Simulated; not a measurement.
# TaBr4F: one candidate of a structure search

Aim: relax a trial structure of TaBr4F and see where it ends.

Method: DFT PBE, scalar-relativistic, plane waves, PAW.

### Step 1. The starting structure

Symmetry: F-43m, No. 216, cubic system. The conventional cell has a = 8.923 Å, b = 8.923 Å, c = 8.923 Å, α = 90.00°, β = 90.00°, γ = 90.00°. Ta (site symmetry -43m) is surrounded by 12 Br at 3.70 Å and 4 F at 3.86 Å. Br (site symmetry 3m) is surrounded by 6 Br at 3.15 to 3.16 Å and 3 F at 3.70 Å and 3 Ta at 3.70 Å. Around F (site symmetry -43m) lie 12 Br at 3.70 Å and 4 Ta at 3.86 Å.

As a file:

```xyz
6
Lattice="0.0000 4.4615 4.4615 4.4615 0.0000 4.4615 4.4615 4.4615 0.0000" Properties=species:S:1:pos:R:3 pbc="T T T"
Ta    2.2307    2.2307    2.2307
Br    3.3445    5.5784    3.3445
Br    5.5784    3.3445    3.3445
Br    5.5784    5.5784    5.5784
Br    3.3445    3.3445    5.5784
F     0.0000    0.0000    0.0000
```

Recipe of the guess: species swapped into a database cell of HfZrFe4 (F-43m, No. 216), with Ta on the Zr sites, F on the Hf sites and Br on the Fe sites. The dimensions are guesses.

### Step 2. A first look at the guess

Contents of input.yaml:

```yaml
crystal:
  lattice:
    - [0.0, 4.46146563, 4.46146563]
    - [4.46146563, 0.0, 4.46146563]
    - [4.46146563, 4.46146563, 0.0]
  atoms:
    - { symbol: Ta, position: [0.25, 0.25, 0.25] }
    - { symbol: Br, position: [0.62517806, 0.12446583, 0.62517806] }
    - { symbol: Br, position: [0.12446583, 0.62517806, 0.62517806] }
    - { symbol: Br, position: [0.62517806, 0.62517806, 0.62517806] }
    - { symbol: Br, position: [0.62517806, 0.62517806, 0.12446583] }
    - { symbol: F, position: [0.0, 0.0, 0.0] }
basis:
  ecutwfc: 420
kpoints:
  mp_grid: { grid: [4, 4, 4] }
hamiltonian:
  xc: pbe
scf:
  occupations: { method: gaussian, width: 0.1 }
  lower_state_search: "off"
output:
  forces: true
  stress: true
  eigenvalues: true
```

Started as:

```console
$ dft run input.yaml --threads 1 --pin off --max-ram 2560MiB --backend cpu --events-out ev --progress --plain --runs-dir out
```

What it wrote, shortened:

```text
[...]
SCF converged after 8 iterations
Free energy (F): -21863.707790 eV
[...]
E sigma→0 (E₀):  -21863.658637 eV
Entropy (-TS):   -0.098305 eV (-16.384 meV/atom)
Fermi energy:    3.528889 eV
[...]
--- Forces (eV/Å), atoms counted from 1 ---
  atom   1  Ta    -0.00000000     0.00000000     0.00000000
  atom   2  Br     0.05653322    -0.05653322     0.05653322
  atom   3  Br    -0.05653322     0.05653322     0.05653322
  atom   4  Br    -0.05653322    -0.05653322    -0.05653322
  atom   5  Br     0.05653322     0.05653322    -0.05653322
  atom   6  F     -0.00000000     0.00000000     0.00000000
[...]
--- Stress (GPa, compression-positive) ---
       -5.660425       0.000000       0.000000
       -0.000000      -5.660425      -0.000000
        0.000000      -0.000000      -5.660425
  P = ⅓ Tr σ = -5.6604 GPa (-56.604 kbar)
--- Band table (eV; the first three rows and the last of 8) ---
[...]
```

Wall time 9.8 s (1 thread of Intel Xeon at 2.50GHz (Skylake/Cascade Lake), shared host); peak memory 0.39 GiB.

From the probe: pressure -5.7 GPa, largest force 0.10 eV/Å, gap on this mesh none (metal). A cheap, loose relaxation comes first.

### Step 3. Spin check on a coarse mesh

input.yaml: that of step 2 with these lines changed.

```diff
@@ -6,3 +6,3 @@
   atoms:
-    - { symbol: Ta, position: [0.25, 0.25, 0.25] }
+    - { symbol: Ta, position: [0.25, 0.25, 0.25], spin: 1.0 }
     - { symbol: Br, position: [0.62517806, 0.12446583, 0.62517806] }
@@ -25 +25,4 @@
   eigenvalues: true
+  populations: true
+magnetization:
+  spin_polarized: true
```

Started as:

```console
$ dft run input.yaml --threads 1 --pin off --max-ram 2560MiB --backend cpu --events-out ev --progress --plain --runs-dir out
```

What it wrote, shortened:

```text
[...]
SCF converged after 22 iterations
Magnetization: 2.5292 μB (25.2646 up, 22.7354 down)
Absolute magnetization: 3.5549 μB (∫|ρ↑−ρ↓|, with the PAW one-centre terms)
Spin contamination: 0.3878 ħ² per cell (⟨S²⟩ above its minimum at these occupations)
Per-site moments (μB) at R_I (Å): [(2.5255654947975152, 1.526139412678698), (-0.04341038401942761, 1.2994735093736907), (-0.04341038401942786, 1.2994735093736907), (-0.04341038401942785, 1.2994735093736907), (-0.043410384019427664, 1.2994735093736907), (-0.19557800449834806, 1.5257442050600345)]
Free energy (F): -21864.444607 eV
[...]
E sigma→0 (E₀):  -21864.423977 eV
Entropy (-TS):   -0.041260 eV (-6.877 meV/atom)
Fermi energy:    3.388059 eV
[...]
--- Forces (eV/Å), atoms counted from 1 ---
  atom   1  Ta    -0.00000000     0.00000000     0.00000000
  atom   2  Br     0.10814275    -0.10814275     0.10814275
  atom   3  Br    -0.10814275     0.10814275     0.10814275
  atom   4  Br    -0.10814275    -0.10814275    -0.10814275
  atom   5  Br     0.10814275     0.10814275    -0.10814275
  atom   6  F     -0.00000000     0.00000000    -0.00000000
[...]
--- Stress (GPa, compression-positive) ---
       -4.790496       0.000000       0.000000
       -0.000000      -4.790496      -0.000000
       -0.000000      -0.000000      -4.790496
  P = ⅓ Tr σ = -4.7905 GPa (-47.905 kbar)
--- Band table (eV; the first three rows and the last of 16) ---
[...]
--- Löwdin populations: 6 sites ---
  site symbol       q [e]    m [muB]
     0     Ta     11.8879     2.9061
     1     Br      7.0691    -0.0535
     2     Br      7.0691    -0.0535
     3     Br      7.0691    -0.0535
     4     Br      7.0691    -0.0535
     5      F      7.6122    -0.2064
  spilling = 0.004655 (of n_electrons = 48.000000)
```

It took 59 s on 1 thread of Intel Xeon at 2.50GHz (Skylake/Cascade Lake), shared host; peak memory 0.45 GiB.

Per atom:

```tsv
atom	moment in the atom's sphere (μB)	Löwdin electrons
Ta1	2.53	11.89
Br2	-0.04	7.07
Br3	-0.04	7.07
Br4	-0.04	7.07
Br5	-0.04	7.07
F6	-0.20	7.61
```

The Löwdin counts miss 0.22 of the 48 electrons, which the atomic orbitals do not span, so they are no charges.

The same cell is solved with trial moments on Ta. The largest site moment that stays is 2.53 μB and the cell's total 2.53 μB. The workflow keeps spin only above 0.25 μB on a site, so spin is kept from here on.

### Step 4. Coarse relaxation

input.yaml: that of step 3 with these lines changed.

```diff
@@ -28 +28,6 @@
   spin_polarized: true
+relax:
+  adjacent_minimum: "off"
+  f_tol: 0.04
+  max_steps: 70
+  cell: { stress_tol: 0.4 }
```

Started as:

```console
$ dft run input.yaml --threads 1 --pin off --max-ram 2560MiB --backend cpu --events-out ev --progress --plain --runs-dir out
```

What it wrote:

```text
Warning: RAYON_NUM_THREADS=1 ignored (pool sized by the plan → 1); use --threads N
Engine: dft, x86_64-unknown-linux-gnu
Pseudopotentials: kind: paw
Pseudopotential: Ta, paw, valence charge 13, recommended cutoff 420 eV (normal), Ta.paw
Pseudopotential: Br, paw, valence charge 7, recommended cutoff 420 eV (normal), Br.paw
Pseudopotential: F, paw, valence charge 7, recommended cutoff 420 eV (normal), F.paw
Functional definition: PBE
  parameter kappa = 0.804
  parameter beta = 0.06672455060314922
  exchange = pbe_x(kappa = kappa, mu = beta*pi^2/3)
  correlation = pbe_c(beta = beta)
Crystal: 6 atoms, lattice volume = 177.608 Å³
Basis set: ecut = 420 eV, 3479 PW (Γ), exchange–correlation on 90×90×90 points (8 copies of the dense FFT grid, shifted against one another)
Bands: 31, of which v1, the nominal top of the filled ones, is band 24 counted from 1 (23 counted from 0)
Symmetry: 24 space group operations
Space group: F-43m (ITA 216), of the structure as read, at distance tolerance 5.6e-5 Å
Magnetic group: BNS 216.74 (UNI 1576), of the structure as read, at distance tolerance 5.6e-5 Å
k-points: 8 of 64 (time reversal used)
Non-local potential: Ta, projectors of the file, l = 0: 3, l = 1: 2, l = 2: 2, l = 3: 1
Non-local potential: Br, projectors of the file, l = 0: 2, l = 1: 2, l = 2: 2
Non-local potential: F, projectors of the file, l = 0: 2, l = 1: 2, l = 2: 1
PAW form: soft (Blöchl's): semilocal exchange-correlation on the pseudo side does not see the compensation charge
PAW one-centre angular grid: Ta, 590 points (default); XC on 64 Gauss nodes
PAW one-centre angular grid: Br, 110 points (default); XC on 64 Gauss nodes
PAW one-centre angular grid: F, 110 points (default); XC on 64 Gauss nodes
Starting moments: Σ|m| = 1 μB on 1 of 6 sites
Initial wavefunctions: pseudopotential atomic-orbital guess
Functional: x = pbe(κ = 0.804, μ = 0.2195149727645171), c = pbe(β = 0.06672455060314922)
SCF iter   1: F=—  HF=-21890.495162 eV  |F-HF|=—  |Δ(HF+E_count)|=         —  Δρ=1.90e-1 (↑1.78e-1 ↓1.90e-1)  dr2=4.62e2  dr2_m=2.93e-1  M=0.217 μB ∫|m|=0.222 μB  β_m=0.30  ethr=3.10e-3  ⟨swp⟩=9.0  Hψ=2454  notcnv=0
preconditioner: auto → Kerker (q_TF=auto, 2.194 Å⁻¹)  [metal: Δε(μ)=0.047 eV  Ē_g=7.110 eV  σ=0.100 eV  W_gap=0.26  n_scr=26 (ndim 8)  ℏωp=17.6 eV  f_vac=0.000  D(μ)=6.78/eV (n_scr^D=58)]
spin=Collinear: Kerker preconditioning applied to the charge; magnetization (m = ρ↑ − ρ↓) channel mixes plain (no charge-response kernel on spin).
SCF iter   2: F=—  HF=-21879.486862 eV  |F-HF|=—  |Δ(HF+E_count)|=    1.10e1  Δρ=8.78e-2 (↑8.78e-2 ↓8.08e-2)  dr2=6.88e1  dr2_m=1.65e-1  M=0.009 μB ∫|m|=0.065 μB  β_m=0.30  ethr=3.10e-3  ⟨swp⟩=3.7  Hψ=1468  notcnv=0  defer=15
preconditioner: auto → Resta (q_TF=auto, 2.194 Å⁻¹)  ε∞=4.9  [insulator: Δε(μ)=0.148 eV  Ē_g=8.737 eV  σ=0.100 eV  W_gap=0.55  n_scr=26 (ndim 8)  ℏωp=17.2 eV  f_vac=0.000  D(μ)=0.38/eV (n_scr^D=0)  ε∞_Penn≈4.9]
spin=Collinear: Resta preconditioning applied to the charge; magnetization (m = ρ↑ − ρ↓) channel mixes plain (no charge-response kernel on spin).
SCF iter   3: F=—  HF=-21869.344059 eV  |F-HF|=—  |Δ(HF+E_count)|=    1.01e1  Δρ=5.64e-2 (↑5.64e-2 ↓5.14e-2)  dr2=3.39e1  dr2_m=6.93e-2  M=0.098 μB ∫|m|=0.166 μB  β_m=0.30  ethr=3.10e-3  ⟨swp⟩=3.0  Hψ=1130  notcnv=0  defer=16
SCF iter   4: F=—  HF=-21867.447460 eV  |F-HF|=—  |Δ(HF+E_count)|=    1.90e0  Δρ=5.86e-2 (↑5.86e-2 ↓5.20e-2)  dr2=7.98e1  dr2_m=3.80e-2  M=0.708 μB ∫|m|=0.874 μB  β_m=1.00  ethr=3.10e-3  ⟨swp⟩=2.9  Hψ=1157  notcnv=0  defer=21
SCF iter   5: F=—  HF=-21865.604959 eV  |F-HF|=—  |Δ(HF+E_count)|=    1.84e0  Δρ=4.68e-2 (↑4.68e-2 ↓2.66e-2)  dr2=2.74e1  dr2_m=4.45e-1  M=2.191 μB ∫|m|=2.284 μB  β_m=1.00  ethr=3.10e-3  ⟨swp⟩=2.9  Hψ=701  notcnv=0  defer=3
SCF iter   6: F=—  HF=-21864.951503 eV  |F-HF|=—  |Δ(HF+E_count)|=   6.53e-1  Δρ=1.84e-2 (↑1.84e-2 ↓1.69e-2)  dr2=3.05e0  dr2_m=9.25e-2  M=2.512 μB ∫|m|=2.944 μB  β_m=1.00  ethr=3.10e-3  ⟨swp⟩=2.3  Hψ=708  notcnv=0  defer=2
SCF iter   7: F=—  HF=-21864.653803 eV  |F-HF|=—  |Δ(HF+E_count)|=   2.98e-1  Δρ=1.85e-2 (↑1.85e-2 ↓9.68e-3)  dr2=3.63e0  dr2_m=8.45e-2  M=2.006 μB ∫|m|=2.522 μB  β_m=0.30  ethr=3.10e-3  ⟨swp⟩=2.0  Hψ=734  notcnv=0  defer=2
Mixer restart at iter 7: flushing history
spin-set hold released at iteration 7 (site moments contracting): the magnetisation degrees of freedom join the quasi-Newton model from the next iteration; the mixer history was flushed
SCF iter   8: F=—  HF=-21864.735603 eV  |F-HF|=—  |Δ(HF+E_count)|=   8.18e-2  Δρ=3.30e-2 (↑3.30e-2 ↓8.72e-3)  dr2=8.02e0  dr2_m=3.87e-1  M=3.471 μB ∫|m|=4.391 μB  β_m=0.18  ethr=3.10e-3  ⟨swp⟩=2.4  Hψ=809  notcnv=0  defer=8  recentre
SCF iter   9: F=—  HF=-21864.452575 eV  |F-HF|=—  |Δ(HF+E_count)|=   2.83e-1  Δρ=4.87e-3 (↑4.87e-3 ↓4.76e-3)  dr2=3.80e-1  dr2_m=5.84e-3  M=2.505 μB ∫|m|=3.131 μB  β_m=0.21  ethr=3.10e-3  ⟨swp⟩=2.0  Hψ=589  notcnv=0  defer=8
SCF iter  10: F=—  HF=-21864.450392 eV  |F-HF|=—  |Δ(HF+E_count)|=   2.18e-3  Δρ=1.53e-2 (↑1.53e-2 ↓2.33e-3)  dr2=4.80e-1  dr2_m=8.55e-2  M=2.525 μB ∫|m|=3.599 μB  β_m=0.77  ethr=7.92e-4  ⟨swp⟩=1.9  Hψ=664  notcnv=0  defer=8
SCF iter  11: F=—  HF=-21864.509406 eV  |F-HF|=—  |Δ(HF+E_count)|=   5.90e-2  Δρ=1.18e-2 (↑1.18e-2 ↓6.85e-3)  dr2=6.97e-1  dr2_m=1.77e-2  M=2.604 μB ∫|m|=3.557 μB  β_m=0.57  ethr=7.92e-4  ⟨swp⟩=2.0  Hψ=960  notcnv=0  defer=8
SCF iter  12: F=—  HF=-21864.447830 eV  |F-HF|=—  |Δ(HF+E_count)|=   6.16e-2  Δρ=3.02e-3 (↑3.02e-3 ↓2.09e-3)  dr2=6.18e-2  dr2_m=4.83e-3  M=2.543 μB ∫|m|=3.645 μB  β_m=0.79  ethr=7.92e-4  ⟨swp⟩=1.9  Hψ=686  notcnv=0  defer=8
SCF iter  13: F=—  HF=-21864.448103 eV  |F-HF|=—  |Δ(HF+E_count)|=   2.73e-4  Δρ=4.41e-3 (↑4.41e-3 ↓4.93e-4)  dr2=7.05e-2  dr2_m=8.56e-3  M=2.530 μB ∫|m|=3.687 μB  β_m=0.77  ethr=1.29e-4  ⟨swp⟩=1.4  Hψ=548  notcnv=0  defer=8
SCF iter  14: F=—  HF=-21864.446058 eV  |F-HF|=—  |Δ(HF+E_count)|=   2.05e-3  Δρ=2.63e-3 (↑2.63e-3 ↓5.56e-4)  dr2=3.00e-2  dr2_m=1.77e-3  M=2.527 μB ∫|m|=3.641 μB  β_m=0.82  ethr=1.29e-4  ⟨swp⟩=1.0  Hψ=488  notcnv=0  defer=8
SCF iter  15: F=—  HF=-21864.444522 eV  |F-HF|=—  |Δ(HF+E_count)|=   1.54e-3  Δρ=1.06e-3 (↑1.06e-3 ↓1.79e-4)  dr2=3.11e-3  dr2_m=5.47e-4  M=2.530 μB ∫|m|=3.555 μB  β_m=0.91  ethr=6.25e-5  ⟨swp⟩=1.0  Hψ=488  notcnv=0  defer=8
SCF iter  16: F=—  HF=-21864.444452 eV  |F-HF|=—  |Δ(HF+E_count)|=   6.95e-5  Δρ=2.47e-4 (↑2.47e-4 ↓7.25e-5)  dr2=1.18e-4  dr2_m=3.19e-5  M=2.530 μB ∫|m|=3.569 μB  β_m=0.96  ethr=6.48e-6  ⟨swp⟩=1.0  Hψ=542  notcnv=0  defer=8
SCF iter  17: F=—  HF=-21864.444504 eV  |F-HF|=—  |Δ(HF+E_count)|=   5.15e-5  Δρ=1.38e-4 (↑1.38e-4 ↓3.02e-5)  dr2=8.46e-5  dr2_m=6.42e-6  M=2.529 μB ∫|m|=3.566 μB  β_m=0.84  ethr=2.45e-7  ⟨swp⟩=2.1  Hψ=847  notcnv=0  defer=8
SCF iter  18: F=—  HF=-21864.444625 eV  |F-HF|=—  |Δ(HF+E_count)|=   1.22e-4  Δρ=3.15e-4 (↑3.15e-4 ↓2.88e-5)  dr2=3.48e-4  dr2_m=3.45e-5  M=2.529 μB ∫|m|=3.574 μB  β_m=0.84  ethr=1.76e-7  ⟨swp⟩=2.0  Hψ=846  notcnv=0  defer=8
SCF iter  19: F=—  HF=-21864.444607 eV  |F-HF|=—  |Δ(HF+E_count)|=   1.81e-5  Δρ=4.69e-5 (↑4.69e-5 ↓3.95e-6)  dr2=6.34e-6  dr2_m=8.88e-7  M=2.529 μB ∫|m|=3.566 μB  β_m=0.88  ethr=1.76e-7  ⟨swp⟩=1.4  Hψ=505  notcnv=0  defer=8
iter 20 did not close the SCF: its close was put off for a magnetic moment that had not settled (scf_convergence_deferred on its scf_iter line)
SCF iter  20: F=-21864.444607 eV  HF=-21864.444607 eV  |F-HF|=4.57e-9  |Δ(HF+E_count)|=   2.89e-7  Δρ=3.27e-6 (↑3.27e-6 ↓1.35e-6)  dr2=1.78e-8  dr2_m=7.27e-9  M=2.529 μB ∫|m|=3.566 μB  β_m=0.94  ethr=2.08e-10  ⟨swp⟩=6.9  Hψ=2055  notcnv=0
iter 21 did not close the SCF: its close was put off for a magnetic moment that had not settled (scf_convergence_deferred on its scf_iter line)
SCF iter  21: F=-21864.444607 eV  HF=-21864.444607 eV  |F-HF|=3.46e-8  |Δ(HF+E_count)|=   1.76e-8  Δρ=3.33e-6 (↑3.33e-6 ↓4.08e-7)  dr2=3.83e-8  dr2_m=3.83e-9  M=2.529 μB ∫|m|=3.565 μB  β_m=0.87  ethr=3.71e-11  ⟨swp⟩=2.0  Hψ=1548  notcnv=0
SCF iter  22: F=-21864.444607 eV  HF=-21864.444607 eV  |F-HF|=9.55e-9  |Δ(HF+E_count)|=   1.23e-9  Δρ=1.42e-6 (↑1.42e-6 ↓8.29e-8)  dr2=1.06e-8  dr2_m=8.02e-10  M=2.529 μB ∫|m|=3.565 μB  ethr=3.71e-11  ⟨swp⟩=1.2  Hψ=1068  notcnv=0
SCF 1 converged in 22 iterations: F = -21864.444607 eV  dr2 = 1.06e-8
relax step   1: F+E_penalty+E_count = -21864.44460696 eV  Δ(F+E_penalty+E_count) = +0.000e0 eV  max|allowed force component| = 1.081e-1 eV/Å  Δτ_max = 0.0000 Å  P = -4.790 GPa  Ω = 177.608 Å³  (22 SCF iters, dr2 threshold 1.00e-7 eV, accepted)
[... 20 lines left out ...]
relax step   2: F+E_penalty+E_count = -21865.02182996 eV  Δ(F+E_penalty+E_count) = -5.772e-1 eV  max|allowed force component| = 8.372e-2 eV/Å  Δτ_max = 0.0210 Å  P = -1.902 GPa  Ω = 152.879 Å³  energy of the carried Pulay correction = +1.308e-2 eV  (11 SCF iters, dr2 threshold 6.00e-7 eV, accepted)
[... 14 lines left out ...]
relax step   3: F+E_penalty+E_count = -21864.98095193 eV  Δ(F+E_penalty+E_count) = +4.088e-2 eV  max|allowed force component| = 4.643e-1 eV/Å  Δτ_max = 0.0525 Å  P = +2.379 GPa  Ω = 137.563 Å³  energy of the carried Pulay correction = +2.221e-2 eV  (9 SCF iters, dr2 threshold 6.00e-7 eV, rejected (line search))
[... 21 lines left out ...]
relax step   4: F+E_penalty+E_count = -21865.07931694 eV  Δ(F+E_penalty+E_count) = -5.749e-2 eV  max|allowed force component| = 8.179e-2 eV/Å  Δτ_max = 0.0034 Å  P = -0.161 GPa  Ω = 145.279 Å³  energy of the carried Pulay correction = +1.750e-2 eV  (13 SCF iters, accepted)
[... 14 lines left out ...]
relax step   5: F+E_penalty+E_count = -21865.08230366 eV  Δ(F+E_penalty+E_count) = -2.987e-3 eV  max|allowed force component| = 4.313e-4 eV/Å  Δτ_max = 0.0084 Å  P = +0.003 GPa  Ω = 144.595 Å³  energy of the carried Pulay correction = +1.791e-2 eV  (8 SCF iters, dr2 threshold 4.18e-7 eV, accepted)
[... 12 lines left out ...]
relax step   6: F+E_penalty+E_count = -21865.07582486 eV  Δ(F+E_penalty+E_count) = +6.479e-3 eV  max|allowed force component| = 4.405e-4 eV/Å  Δτ_max = 0.0000 Å  P = -0.083 GPa  Ω = 144.595 Å³  stress off target by 8.28e-2 GPa  SCF on the basis re-selected at this cell (its energy is not comparable with the rows above)  (6 SCF iters)
basis re-selected at this cell: Δ(F+E_penalty+E_count) = +6.479e-3 eV, ΔP = -0.086 GPa vs the last step (what re-selecting the basis moved, of the pressure what is left beyond the Pulay correction that the steps carried, after the strain that the cell walked since its last selection, with what the two solves' SCF thresholds leave and, on support functions, any second-order correction that the steps lacked; it is no measure of the basis error at this ecutwfc). The dense FFT grid was sized anew with the basis: this SCF ran on 40×40×40 points, the steps before it on 45×45×45, so part of this shift can come from that change (see relax.cell in the input reference). This SCF's stress stands 8.28e-2 GPa from its target on what of the cell is left free (relax.cell.stress_tol is 4.00e-1 GPa) and its largest allowed force component is 4.41e-4 eV/Å (relax.f_tol is 4.00e-2 eV/Å): within both
SCF converged after 6 iterations
Magnetization: 2.5290 μB (25.2645 up, 22.7355 down)
Absolute magnetization: 3.1311 μB (∫|ρ↑−ρ↓|, with the PAW one-centre terms)
Spin contamination: 0.2227 ħ² per cell (⟨S²⟩ above its minimum at these occupations)
Per-site moments (μB) at R_I (Å): [(2.2359028811257913, 1.424418153476159), (-0.02354870820845367, 1.2110897004251016), (-0.0235487082084538, 1.2110897004251016), (-0.023548708208453683, 1.2110897004251016), (-0.02354870820845352, 1.2110897004251016), (-0.04596274973234027, 1.425275659078352)]
Free energy (F): -21865.075825 eV
Harris-Foulkes:  -21865.075825 eV  (|F-HF|=1.10e-9)
Internal energy: -21865.043957 eV  (E = F + TS)
E sigma→0 (E₀):  -21865.059891 eV
Entropy (-TS):   -0.031868 eV (-5.311 meV/atom)
Fermi energy:    6.017170 eV
--- Per-component energies (eV) ---
  E_band       = -303.252325
  E_kinetic    = 1095.825212
  E_local      = -2226.121366  (includes V_loc(G=0)·N_el)
  E_nonlocal   = 368.461751
  E_hartree    = 695.244347
  E_xc         = -1345.904037
  E_vxc        = -707.606739  (∫ρ·V_xc dr)
  E_paw        = -17583.430766  (= ΣΔE_a)
  E_vpaw       = -224.303535  (= ΣTr[D̂ρ^β])
  E_aug_tail   = 0.002211  (compensation charges beyond the density's cutoff)
  E_ewald      = -2869.121308
  E_smearing   = -0.031868  (= −TS)
  E_closure    = 0.000000  (closes the sum)
  Σ components = -21865.075825   (vs F -21865.075825, Δ=0.00e0)
--- Forces (eV/Å), atoms counted from 1 ---
  atom   1  Ta    -0.00000000     0.00000000     0.00000000
  atom   2  Br     0.00044051    -0.00044051     0.00044051
  atom   3  Br    -0.00044051     0.00044051     0.00044051
  atom   4  Br    -0.00044051    -0.00044051    -0.00044051
  atom   5  Br     0.00044051     0.00044051    -0.00044051
  atom   6  F     -0.00000000     0.00000000     0.00000000
  max |Σ_I F_I| component: 2.94e-17 eV/Å
--- Stress (GPa, compression-positive) ---
       -0.082806       0.000000       0.000000
        0.000000      -0.082806      -0.000000
        0.000000       0.000000      -0.082806
  P = ⅓ Tr σ = -0.0828 GPa (-0.828 kbar)
--- Band table (eV; the first three rows and the last of 16) ---
  k-point 0 ↑: bands = ["-63.9064", "-30.4656", "-30.4656", "-30.4656", "-13.6005", "-10.7471", "-8.4139", "-8.4139", "-8.4139", "-1.2832", "0.7847", "0.7847", "0.7847", "1.7849", "1.7849", "4.6699", "4.6699", "4.6699", "4.7786", "5.7521", "5.7521", "5.7521", "5.9208", "5.9208", "5.9208", "6.4493", "6.4493", "6.6719", "6.6719", "6.6719", "10.4679"]
[... 3 lines left out ...]
--- Relaxed structure (5 steps of the walk, 4 accepted, 1 SCFs on fresh bases) ---
  F+E_penalty+E_count = -21865.07582486 eV   max|allowed force component| = 4.405e-4 eV/Å   (the final SCF, on the basis selected at the relaxed cell)
  cell:  # Å, volume = 144.5945 Å³
    - [-9.517746734475196e-33, 4.165884936990141, 4.165884936990141]
    - [4.165884936990141, -4.9180997726944964e-33, 4.165884936990141]
    - [4.165884936990141, 4.165884936990141, -1.1733161952931849e-32]
  atoms:
    - { symbol: Ta, position: [0.25, 0.25, 0.25] }
    - { symbol: Br, position: [0.6245862455067177, 0.12624126347984765, 0.6245862455067177] }
    - { symbol: Br, position: [0.12624126347984765, 0.6245862455067177, 0.6245862455067177] }
    - { symbol: Br, position: [0.6245862455067177, 0.6245862455067177, 0.6245862455067177] }
    - { symbol: Br, position: [0.6245862455067177, 0.6245862455067177, 0.12624126347984765] }
    - { symbol: F, position: [-1.6200986587531826e-20, -1.458088792877926e-19, -4.860295976259793e-20] }
--- Löwdin populations: 6 sites ---
  site symbol       q [e]    m [muB]
     0     Ta     11.9685     2.6647
     1     Br      7.0108    -0.0314
     2     Br      7.0108    -0.0314
     3     Br      7.0108    -0.0314
     4     Br      7.0108    -0.0314
     5      F      7.6770    -0.0533
  spilling = 0.006486 (of n_electrons = 48.000000)
```

Run time: 3 min. Hardware: 1 thread of Intel Xeon at 2.50GHz (Skylake/Cascade Lake), shared host; peak memory 0.46 GiB.

The steps of the relaxation:

| step | E - E(step 1) (eV/cell) | largest force component (eV/Å) | pressure (GPa) | volume (Å³) |
| --- | --- | --- | --- | --- |
| 1 | 0.0000 | 0.1081 | -4.79 | 177.61 |
| 2 | -0.5772 | 0.0837 | -1.90 | 152.88 |
| 3 | -0.5363 | 0.4643 | 2.38 | 137.56 |
| 4 | -0.6347 | 0.0818 | -0.16 | 145.28 |
| 5 | -0.6377 | 0.0004 | 0.00 | 144.59 |
| 6 | -0.6312 | 0.0004 | -0.08 | 144.59 |

Step 1 is the start. Step 6 repeats the geometry before it on a plane-wave basis chosen anew for that cell, so its energy need not be comparable with the rows above. Step 3 was tried and not accepted.

Lengths and angles in the start's conventional setting:

|  | before | after | change |
| --- | --- | --- | --- |
| a (Å) | 8.923 | 8.332 | -6.6 % |
| b (Å) | 8.923 | 8.332 | -6.6 % |
| c (Å) | 8.923 | 8.332 | -6.6 % |
| volume (Å³/atom) | 29.60 | 24.10 | -18.6 % |
| shortest distance (Å) | 3.150 | 2.936 | -6.8 % |
| space group (0.01 Å) | F-43m | F-43m | same |

Forces and stress were held to the start's 24 operations: a distortion of lower symmetry was not tested.

By site:

```tsv
atom	moment in the atom's sphere (μB)	Löwdin electrons
Ta1	2.24	11.97
Br2	-0.02	7.01
Br3	-0.02	7.01
Br4	-0.02	7.01
Br5	-0.02	7.01
F6	-0.05	7.68
```

The Löwdin counts miss 0.31 of the 48 electrons, which the atomic orbitals do not span, so they are no charges.

(Part 1 of 2 ends here.)
